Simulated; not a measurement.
**ZnAu: single points about a listed cell**

A set of self-consistent runs on ZnAu under further strains and shifts, swapped elements, distortions that keep the symmetry, other functionals, to map its energy surface near the listed cell.

Program: an electronic-structure code. Level of theory: DFT PBE, scalar-relativistic, plane waves, PAW. These are calculated values, not measurements.

1 further run of the same task is left out (set aside as unsound or not needed).

**1. The structure to begin with**

The structure is cubic, space group Pm-3m (No. 221). The conventional cell has a = 3.147 Å, b = 3.147 Å, c = 3.147 Å, α = 90.00°, β = 90.00°, γ = 90.00°. Around Zn (site symmetry m-3m) lie 8 Au at 2.73 Å. Around Au (site symmetry m-3m) lie 8 Zn at 2.73 Å.

Coordinates:

```cif
data_structure
_symmetry_space_group_name_H-M 'P 1'
_symmetry_Int_Tables_number 1
_cell_length_a 3.1470
_cell_length_b 3.1470
_cell_length_c 3.1470
_cell_angle_alpha 90.000
_cell_angle_beta 90.000
_cell_angle_gamma 90.000
_cell_volume 31.17
loop_
_atom_site_label
_atom_site_type_symbol
_atom_site_fract_x
_atom_site_fract_y
_atom_site_fract_z
_atom_site_occupancy
Zn1 Zn 0.50000 0.50000 0.50000 1
Au1 Au 0.00000 0.00000 0.00000 1
```

The structure comes from the Crystallography Open Database.

**2. Functional and cell changed: r2SCAN**

What differs from the listed cell: strain xx, yy, zz, yz, xz, xy = +1.3, +1.3, +1.3, +0.0, +0.0, +0.0 %.

Input file input.yaml:

```yaml
crystal:
  lattice:
    - [3.1872816, 0.0, 0.0]
    - [0.0, 3.1872816, 0.0]
    - [0.0, 0.0, 3.1872816]
  atoms:
    - { symbol: Zn, position: [0.5, 0.5, 0.5] }
    - { symbol: Au, position: [0.0, 0.0, 0.0] }
basis:
  ecutwfc: 500
kpoints:
  mp_grid: { grid: [14, 14, 14] }
hamiltonian:
  xc: r2scan
scf:
  occupations: { method: gaussian, width: 0.1 }
output:
  forces: true
  stress: true
  eigenvalues: true
```

The program printed (excerpt; [...] marks lines left out):

```text
Warning: RAYON_NUM_THREADS=1 ignored (pool sized by the plan → 1); use --threads N
[...]
Pseudopotentials: kind: paw
Pseudopotential: Zn, paw, valence charge 12, recommended cutoff 500 eV (meta_gga), Zn.paw
Pseudopotential: Au, paw, valence charge 19, recommended cutoff 500 eV (meta_gga), Au.paw
Functional definition: r2SCAN
[...]
Crystal: 2 atoms, lattice volume = 32.379 Å³
Basis set: ecut = 500 eV, 799 PW (Γ), exchange–correlation on 96×96×96 points (64 copies of the dense FFT grid, shifted against one another)
Bands: 20, of which v1, the nominal top of the filled ones, is band 16 counted from 1 (15 counted from 0)
Symmetry: 48 space group operations
Space group: Pm-3m (ITA 221), of the structure as read, at distance tolerance 3.2e-5 Å
k-points: 120 of 2744
[...]
SCF iter   1: F=—  HF=-16489.614914 eV  |F-HF|=—  |Δ(HF+E_count)|=         —  Δρ=1.85e-2  dr2=7.82e-2  dr2_τ=8.53e-3  ethr=1.77e-3  ⟨swp⟩=5.1  Hψ=10107  notcnv=0
[...]
SCF iter   7: F=-16489.599124 eV  HF=-16489.599124 eV  |F-HF|=1.26e-9  |Δ(HF+E_count)|=   4.39e-7  Δρ=1.21e-5  dr2=4.05e-8  dr2_τ=5.64e-10  ethr=3.23e-10  ⟨swp⟩=7.3  Hψ=12293  notcnv=0
[...]
SCF converged after 7 iterations
Free energy (F): -16489.599124 eV
[...]
E sigma→0 (E₀):  -16489.597304 eV
Entropy (-TS):   -0.003642 eV (-1.821 meV/atom)
Fermi energy:    16.108161 eV
[...]
--- Forces (eV/Å), atoms counted from 1 ---
  atom   1  Zn     0.00000000    -0.00000000     0.00000000
  atom   2  Au    -0.00000000    -0.00000000     0.00000000
[...]
--- Stress (GPa, compression-positive) ---
       -4.463559      -0.000000       0.000000
       -0.000000      -4.463559       0.000000
       -0.000000       0.000000      -4.463559
  P = ⅓ Tr σ = -4.4636 GPa (-44.636 kbar)
--- Band table (eV; the first three rows and the last of 120) ---
  k-point 0: bands = ["-92.1916", "-43.0185", "-43.0185", "-43.0185", "5.4583", "7.7958", "7.7958", "8.4173", "8.4173", "8.4173", "10.5084", "10.5084", "12.1792", "12.1792", "12.1792", "21.3145", "21.3145", "21.3145", "25.0879", "28.3515"]
[...]
```

Wall time 8.7 s (1 thread of an Arm CPU, shared host); peak memory 0.42 GiB.

**3. A change within a subgroup**

What differs from the listed cell: strain xx, yy, zz, yz, xz, xy = -0.4, +5.6, -0.4, +0.0, +0.0, +0.0 %.

Input file input.yaml:

```yaml
crystal:
  lattice:
    - [3.13570227, 0.0, 0.0]
    - [0.0, 3.32452227, 0.0]
    - [0.0, 0.0, 3.13570227]
  atoms:
    - { symbol: Zn, position: [0.5, 0.5, 0.5] }
    - { symbol: Au, position: [0.0, 0.0, 0.0] }
basis:
  ecutwfc: 420
kpoints:
  mp_grid: { grid: [12, 12, 12] }
hamiltonian:
  xc: pbe
scf:
  occupations: { method: gaussian, width: 0.1 }
output:
  forces: true
  stress: true
  eigenvalues: true
```

The program printed (excerpt; [...] marks lines left out):

```text
Warning: RAYON_NUM_THREADS=1 ignored (pool sized by the plan → 1); use --threads N
[...]
[... 1 set-up line as earlier in the session ...]
Pseudopotential: Zn, paw, valence charge 12, recommended cutoff 420 eV (normal), Zn.paw
Pseudopotential: Au, paw, valence charge 19, recommended cutoff 420 eV (normal), Au.paw
Functional definition: PBE
[...]
Crystal: 2 atoms, lattice volume = 32.689 Å³
Basis set: ecut = 420 eV, 659 PW (Γ), exchange–correlation on 48×48×48 points (8 copies of the dense FFT grid, shifted against one another)
Bands: 20, of which v1, the nominal top of the filled ones, is band 16 counted from 1 (15 counted from 0)
Symmetry: 16 space group operations
Space group: P4/mmm (ITA 123), of the structure as read, at distance tolerance 3.2e-5 Å
k-points: 196 of 1728
[...]
SCF iter   1: F=—  HF=-16468.779472 eV  |F-HF|=—  |Δ(HF+E_count)|=         —  Δρ=1.86e-3  dr2=9.46e-4  ethr=1.77e-3  ⟨swp⟩=5.1  Hψ=16362  notcnv=0
[...]
SCF iter   6: F=-16468.780442 eV  HF=-16468.780442 eV  |F-HF|=4.79e-9  |Δ(HF+E_count)|=  7.24e-10  Δρ=6.28e-6  dr2=1.18e-8  ethr=3.23e-10  ⟨swp⟩=5.1  Hψ=14752  notcnv=0
[...]
SCF converged after 6 iterations
Free energy (F): -16468.780442 eV
[...]
E sigma→0 (E₀):  -16468.778816 eV
Entropy (-TS):   -0.003252 eV (-1.626 meV/atom)
Fermi energy:    16.030798 eV
[...]
--- Forces (eV/Å), atoms counted from 1 ---
  atom   1  Zn     0.00000000    -0.00000000     0.00000000
  atom   2  Au    -0.00000000     0.00000000     0.00000000
[...]
--- Stress (GPa, compression-positive) ---
       -0.703500      -0.000000       0.000000
       -0.000000      -1.899949       0.000000
        0.000000       0.000000      -0.703500
  P = ⅓ Tr σ = -1.1023 GPa (-11.023 kbar)
--- Band table (eV; the first three rows and the last of 196) ---
  k-point 0: bands = ["-89.9888", "-41.4218", "-41.3999", "-41.3999", "5.8413", "8.1189", "8.1296", "8.6907", "8.6907", "8.7696", "10.6694", "10.8552", "12.3490", "12.3490", "12.4617", "19.8640", "21.5195", "21.5195", "24.0439", "27.6939"]
[...]
```

It took 5.3 s on 1 thread of an Arm CPU, shared host; peak memory 0.38 GiB.

**4. A change within the space group**

Against the listed cell: strain xx, yy, zz, yz, xz, xy = -2.3, -2.3, -2.3, +0.0, +0.0, +0.0 %.

Input file input.yaml:

```yaml
crystal:
  lattice:
    - [3.07606662, 0.0, 0.0]
    - [0.0, 3.07606662, 0.0]
    - [0.0, 0.0, 3.07606662]
  atoms:
    - { symbol: Zn, position: [0.5, 0.5, 0.5] }
    - { symbol: Au, position: [0.0, 0.0, 0.0] }
basis:
  ecutwfc: 420
kpoints:
  mp_grid: { grid: [14, 14, 14] }
hamiltonian:
  xc: pbe
scf:
  occupations: { method: gaussian, width: 0.1 }
output:
  forces: true
  stress: true
  eigenvalues: true
```

The program printed (excerpt; [...] marks lines left out):

```text
Warning: RAYON_NUM_THREADS=1 ignored (pool sized by the plan → 1); use --threads N
[...]
[... 4 set-up lines as earlier in the session ...]
[...]
Crystal: 2 atoms, lattice volume = 29.106 Å³
Basis set: ecut = 420 eV, 587 PW (Γ), exchange–correlation on 48×48×48 points (8 copies of the dense FFT grid, shifted against one another)
Bands: 20, of which v1, the nominal top of the filled ones, is band 16 counted from 1 (15 counted from 0)
[... 1 set-up line as earlier in the session ...]
Space group: Pm-3m (ITA 221), of the structure as read, at distance tolerance 3.1e-5 Å
k-points: 120 of 2744
[...]
SCF iter   1: F=—  HF=-16468.630546 eV  |F-HF|=—  |Δ(HF+E_count)|=         —  Δρ=2.03e-3  dr2=1.11e-3  ethr=1.77e-3  ⟨swp⟩=5.0  Hψ=10034  notcnv=0
[...]
SCF iter   6: F=-16468.631493 eV  HF=-16468.631493 eV  |F-HF|=3.44e-9  |Δ(HF+E_count)|=   6.25e-8  Δρ=5.47e-6  dr2=8.28e-9  ethr=3.23e-10  ⟨swp⟩=5.7  Hψ=10453  notcnv=0
[...]
SCF converged after 6 iterations
Free energy (F): -16468.631493 eV
[...]
E sigma→0 (E₀):  -16468.629710 eV
Entropy (-TS):   -0.003567 eV (-1.783 meV/atom)
Fermi energy:    18.676972 eV
[...]
--- Forces (eV/Å), atoms counted from 1 ---
  atom   1  Zn     0.00000000    -0.00000000     0.00000000
  atom   2  Au    -0.00000000     0.00000000     0.00000000
[...]
--- Stress (GPa, compression-positive) ---
       16.476396      -0.000000       0.000000
       -0.000000      16.476396       0.000000
        0.000000       0.000000      16.476396
  P = ⅓ Tr σ = 16.4764 GPa (164.764 kbar)
--- Band table (eV; the first three rows and the last of 120) ---
  k-point 0: bands = ["-87.7592", "-39.1819", "-39.1819", "-39.1819", "7.3572", "10.1468", "10.1468", "11.0223", "11.0223", "11.0223", "12.9541", "12.9541", "14.7898", "14.7898", "14.7898", "23.7261", "23.7261", "23.7261", "28.4056", "31.2139"]
[...]
```

Wall time 3.3 s (1 thread of an Arm CPU, shared host); peak memory 0.34 GiB.

**5. Substitution of an element, cell strained: Au → Pt, first probe**

What differs from the listed cell: Pt takes all sites of Au, and lengths are scaled by 1.000 as a first guess of the size; strain xx, yy, zz, yz, xz, xy = +2.7, +2.7, +2.7, +0.0, +0.0, +0.0 %.

Input file input.yaml:

```yaml
crystal:
  lattice:
    - [3.23124519, 0.0, 0.0]
    - [0.0, 3.23124519, 0.0]
    - [0.0, 0.0, 3.23124519]
  atoms:
    - { symbol: Zn, position: [0.5, 0.5, 0.5] }
    - { symbol: Pt, position: [0.0, 0.0, 0.0] }
basis:
  ecutwfc: 420
kpoints:
  mp_grid: { grid: [6, 6, 6] }
hamiltonian:
  xc: pbe
scf:
  occupations: { method: gaussian, width: 0.1 }
output:
  forces: true
  stress: true
  eigenvalues: true
```

The program printed (excerpt; [...] marks lines left out):

```text
[...]
SCF converged after 6 iterations
Free energy (F): -15842.755579 eV
[...]
E sigma→0 (E₀):  -15842.750045 eV
Entropy (-TS):   -0.011069 eV (-5.535 meV/atom)
Fermi energy:    14.538116 eV
[...]
--- Forces (eV/Å), atoms counted from 1 ---
  atom   1  Zn     0.00000000     0.00000000    -0.00000000
  atom   2  Pt    -0.00000000    -0.00000000    -0.00000000
[...]
--- Stress (GPa, compression-positive) ---
      -16.862448       0.000000      -0.000000
        0.000000     -16.862448       0.000000
        0.000000       0.000000     -16.862448
  P = ⅓ Tr σ = -16.8624 GPa (-168.624 kbar)
--- Band table (eV; the first three rows and the last of 20) ---
  k-point 0: bands = ["-83.2757", "-37.4895", "-37.4895", "-37.4895", "5.5276", "7.4877", "7.4877", "7.9516", "7.9516", "7.9516", "11.1758", "11.1758", "13.1941", "13.1941", "13.1941", "20.2861", "20.2861", "20.2861", "23.7033"]
[...]
```

Run time: 0.86 s. Hardware: 1 thread of an Arm CPU, shared host; peak memory 0.28 GiB.

**6. One element swapped, cell strained: Au → Pt**

Changes to input.yaml since step 5:

```diff
@@ -11,3 +11,3 @@
 kpoints:
-  mp_grid: { grid: [6, 6, 6] }
+  mp_grid: { grid: [14, 14, 14] }
 hamiltonian:
```

The program printed (excerpt; [...] marks lines left out):

```text
Warning: RAYON_NUM_THREADS=1 ignored (pool sized by the plan → 1); use --threads N
[...]
[... 2 set-up lines as earlier in the session ...]
Pseudopotential: Pt, paw, valence charge 18, recommended cutoff 420 eV (normal), Pt.paw
[... 1 set-up line as earlier in the session ...]
[...]
Crystal: 2 atoms, lattice volume = 33.737 Å³
Basis set: ecut = 420 eV, 691 PW (Γ), exchange–correlation on 48×48×48 points (8 copies of the dense FFT grid, shifted against one another)
Bands: 19, of which v1, the nominal top of the filled ones, is band 15 counted from 1 (14 counted from 0)
[... 2 set-up lines as earlier in the session ...]
k-points: 120 of 2744
[...]
SCF iter   1: F=—  HF=-15842.783209 eV  |F-HF|=—  |Δ(HF+E_count)|=         —  Δρ=3.58e-3  dr2=2.46e-3  ethr=1.77e-3  ⟨swp⟩=4.9  Hψ=9696  notcnv=0
[...]
SCF iter   6: F=-15842.783847 eV  HF=-15842.783847 eV  |F-HF|=3.60e-9  |Δ(HF+E_count)|=   1.12e-7  Δρ=6.56e-6  dr2=9.58e-9  ethr=3.33e-10  ⟨swp⟩=4.5  Hψ=8594  notcnv=0
[...]
SCF converged after 6 iterations
Free energy (F): -15842.783847 eV
[...]
E sigma→0 (E₀):  -15842.781104 eV
Entropy (-TS):   -0.005485 eV (-2.743 meV/atom)
Fermi energy:    14.605488 eV
[...]
--- Forces (eV/Å), atoms counted from 1 ---
  atom   1  Zn     0.00000000     0.00000000     0.00000000
  atom   2  Pt    -0.00000000     0.00000000    -0.00000000
[...]
--- Stress (GPa, compression-positive) ---
      -17.041373       0.000000      -0.000000
        0.000000     -17.041373       0.000000
       -0.000000       0.000000     -17.041373
  P = ⅓ Tr σ = -17.0414 GPa (-170.414 kbar)
--- Band table (eV; the first three rows and the last of 120) ---
  k-point 0: bands = ["-83.2869", "-37.4992", "-37.4992", "-37.4992", "5.5275", "7.4935", "7.4935", "7.9589", "7.9589", "7.9589", "11.1714", "11.1714", "13.1898", "13.1898", "13.1898", "20.2865", "20.2865", "20.2865", "23.7023"]
[...]
```

Wall time 3.2 s (1 thread of an Arm CPU, shared host); peak memory 0.35 GiB.

**7. A change within a subgroup**

What differs from the listed cell: strain xx, yy, zz, yz, xz, xy = +4.0, +1.0, +1.3, -4.0, +0.0, +0.0 %; atoms moved by 0.10 Å root mean square, at most 0.10 Å.

Input file input.yaml:

```yaml
crystal:
  lattice:
    - [3.27136944, 0.0, 0.0]
    - [0.0, 3.17979174, -0.12588]
    - [0.0, -0.12588, 3.18806835]
  atoms:
    - { symbol: Zn, position: [0.5, 0.5204339472, 0.5243348868] }
    - { symbol: Au, position: [0.0, -0.0204339472, -0.0243348868] }
basis:
  ecutwfc: 420
kpoints:
  mp_grid: { grid: [12, 12, 12] }
hamiltonian:
  xc: pbe
scf:
  occupations: { method: gaussian, width: 0.1 }
output:
  forces: true
  stress: true
  eigenvalues: true
```

The program printed (excerpt; [...] marks lines left out):

```text
Warning: RAYON_NUM_THREADS=1 ignored (pool sized by the plan → 1); use --threads N
[...]
[... 4 set-up lines as earlier in the session ...]
[...]
Crystal: 2 atoms, lattice volume = 33.111 Å³
Basis set: ecut = 420 eV, 655 PW (Γ), exchange–correlation on 48×48×48 points (8 copies of the dense FFT grid, shifted against one another)
Bands: 20, of which v1, the nominal top of the filled ones, is band 16 counted from 1 (15 counted from 0)
Symmetry: 2 space group operations
Space group: Pm (ITA 6), of the structure as read, at distance tolerance 3.2e-5 Å
k-points: 518 of 1728 (time reversal used)
[...]
SCF iter   1: F=—  HF=-16468.676194 eV  |F-HF|=—  |Δ(HF+E_count)|=         —  Δρ=1.76e-3  dr2=9.11e-4  ethr=1.77e-3  ⟨swp⟩=5.2  Hψ=43557  notcnv=0
[...]
SCF iter   6: F=-16468.677221 eV  HF=-16468.677221 eV  |F-HF|=1.04e-8  |Δ(HF+E_count)|=   2.41e-8  Δρ=9.98e-6  dr2=2.43e-8  ethr=3.23e-10  ⟨swp⟩=5.0  Hψ=38642  notcnv=0
[...]
SCF converged after 6 iterations
Free energy (F): -16468.677221 eV
[...]
E sigma→0 (E₀):  -16468.675916 eV
Entropy (-TS):   -0.002611 eV (-1.306 meV/atom)
Fermi energy:    15.778977 eV
[...]
--- Forces (eV/Å), atoms counted from 1 ---
  atom   1  Zn    -0.00000000    -0.57412944    -0.60050392
  atom   2  Au     0.00000000     0.57401474     0.60038237
[...]
--- Stress (GPa, compression-positive) ---
        0.918791      -0.000000       0.000000
       -0.000000      -0.100797       4.521503
        0.000000       4.521503      -0.299070
  P = ⅓ Tr σ = 0.1730 GPa (1.730 kbar)
--- Band table (eV; the first three rows and the last of 518) ---
  k-point 0: bands = ["-90.2429", "-41.6877", "-41.6767", "-41.6290", "5.6754", "7.8548", "7.9137", "8.2880", "8.4741", "8.5473", "10.4803", "10.6011", "12.0583", "12.1032", "12.1243", "20.1530", "20.8539", "21.2992", "23.8371", "27.3068"]
[...]
```

Wall time 24 s (1 thread of an Arm CPU, shared host); peak memory 0.6 GiB.

**8. One element swapped, cell strained: Zn → Cu, first probe**

What differs from the listed cell: Cu takes all sites of Zn, and lengths are scaled by 1.023 as a first guess of the size; strain xx, yy, zz, yz, xz, xy = +5.0, +5.0, +5.0, +0.0, +0.0, +0.0 %.

Input file input.yaml:

```yaml
crystal:
  lattice:
    - [3.3796174577, 0.0, 0.0]
    - [0.0, 3.3796174577, 0.0]
    - [0.0, 0.0, 3.3796174577]
  atoms:
    - { symbol: Cu, position: [0.5, 0.5, 0.5] }
    - { symbol: Au, position: [0.0, 0.0, 0.0] }
basis:
  ecutwfc: 420
kpoints:
  mp_grid: { grid: [6, 6, 6] }
hamiltonian:
  xc: pbe
scf:
  occupations: { method: gaussian, width: 0.1 }
output:
  forces: true
  stress: true
  eigenvalues: true
```

The program printed (excerpt; [...] marks lines left out):

```text
[...]
SCF converged after 6 iterations
Free energy (F): -19773.985999 eV
[...]
E sigma→0 (E₀):  -19773.982774 eV
Entropy (-TS):   -0.006451 eV (-3.226 meV/atom)
Fermi energy:    12.841600 eV
[...]
--- Forces (eV/Å), atoms counted from 1 ---
  atom   1  Cu     0.00000000    -0.00000000     0.00000000
  atom   2  Au    -0.00000000     0.00000000     0.00000000
[...]
--- Stress (GPa, compression-positive) ---
      -17.178188       0.000000       0.000000
       -0.000000     -17.178188       0.000000
        0.000000       0.000000     -17.178188
  P = ⅓ Tr σ = -17.1782 GPa (-171.782 kbar)
--- Band table (eV; the first three rows and the last of 20) ---
  k-point 0: bands = ["-98.7930", "-91.9974", "-56.1864", "-56.1864", "-56.1864", "-43.4215", "-43.4215", "-43.4215", "5.4712", "8.4076", "8.4076", "9.7811", "9.7811", "9.7811", "11.1953", "11.1953", "11.5670", "11.5670", "11.5670", "19.1379", "19.1379", "19.1379", "21.4663"]
[...]
```

It took 0.98 s on 1 thread of an Arm CPU, shared host; peak memory 0.29 GiB.

**9. Substitution of an element, cell strained: Zn → Cu**

Changes to input.yaml since step 8:

```diff
@@ -11,3 +11,3 @@
 kpoints:
-  mp_grid: { grid: [6, 6, 6] }
+  mp_grid: { grid: [12, 12, 12] }
 hamiltonian:
@@ -20 +20,2 @@
   eigenvalues: true
+  populations: true
```

The program printed (excerpt; [...] marks lines left out):

```text
Warning: RAYON_NUM_THREADS=1 ignored (pool sized by the plan → 1); use --threads N
[...]
[... 1 set-up line as earlier in the session ...]
Pseudopotential: Cu, paw, valence charge 19, recommended cutoff 420 eV (normal), Cu.paw
[... 2 set-up lines as earlier in the session ...]
[...]
Crystal: 2 atoms, lattice volume = 38.601 Å³
Basis set: ecut = 420 eV, 739 PW (Γ), exchange–correlation on 48×48×48 points (8 copies of the dense FFT grid, shifted against one another)
Bands: 23, of which v1, the nominal top of the filled ones, is band 19 counted from 1 (18 counted from 0)
[... 1 set-up line as earlier in the session ...]
Space group: Pm-3m (ITA 221), of the structure as read, at distance tolerance 3.4e-5 Å
k-points: 84 of 1728
[...]
SCF iter   1: F=—  HF=-19773.975243 eV  |F-HF|=—  |Δ(HF+E_count)|=         —  Δρ=4.61e-3  dr2=5.81e-3  ethr=1.77e-3  ⟨swp⟩=5.7  Hψ=7440  notcnv=0
[...]
SCF iter   6: F=-19773.974842 eV  HF=-19773.974842 eV  |F-HF|=2.48e-9  |Δ(HF+E_count)|=   1.11e-7  Δρ=5.08e-6  dr2=1.04e-8  ethr=2.63e-10  ⟨swp⟩=5.4  Hψ=7745  notcnv=0
[...]
SCF converged after 6 iterations
Free energy (F): -19773.974842 eV
[...]
E sigma→0 (E₀):  -19773.972446 eV
Entropy (-TS):   -0.004792 eV (-2.396 meV/atom)
Fermi energy:    12.816590 eV
[...]
--- Forces (eV/Å), atoms counted from 1 ---
  atom   1  Cu     0.00000000     0.00000000     0.00000000
  atom   2  Au    -0.00000000     0.00000000     0.00000000
[...]
--- Stress (GPa, compression-positive) ---
      -17.200542       0.000000       0.000000
       -0.000000     -17.200542       0.000000
        0.000000       0.000000     -17.200542
  P = ⅓ Tr σ = -17.2005 GPa (-172.005 kbar)
--- Band table (eV; the first three rows and the last of 84) ---
[... band rows left out ...]
[...]
--- Löwdin populations: 2 sites ---
  site symbol       q [e]
     0     Cu     18.7799
     1     Au     18.9785
  spilling = 0.006357 (of n_electrons = 38.000000)
```

It took 3.6 s on 1 thread of an Arm CPU, shared host; peak memory 0.34 GiB.

By site:

```tsv
atom	Löwdin electrons
Cu1	18.78
Au2	18.98
```

The Löwdin counts miss 0.24 of the 38 electrons, which the atomic orbitals do not span, so they are no charges.

**10. Results**

```
step                                                case  energy (meV/atom)  pressure (GPa)  largest force (eV/Å)  gap on the mesh (eV)
   2                 functional and cell changed: r2SCAN                n/a            -4.5                  0.00                  0.00
   3                          a change within a subgroup               +0.0            -1.1                  0.00                  0.00
   4                     a change within the space group             +74.6*            16.5                  0.00                  0.00
   6         one element swapped, cell strained: Au → Pt                n/a           -17.0                  0.00                  0.00
   7                          a change within a subgroup              +51.5             0.2                  0.83                  0.00
   9  substitution of an element, cell strained: Zn → Cu                n/a           -17.2                  0.00                  0.00
```

Energies are counted from step 3, with the smearing taken to zero; a star marks another k mesh, which can shift energies by itself, so starred rows don't rank against the others. Other atoms or functionals have another zero of energy (n/a). A gap of 0.00 means none on the mesh at this level.

**Reading.** Among the distorted cells of the listed formula and level the largest force, 0.83 eV/Å, comes in step 7, shared by 2 atoms. The distorted cells of the listed formula and level show no gap on the mesh. Spin-orbit coupling is left out for Au, Pt.
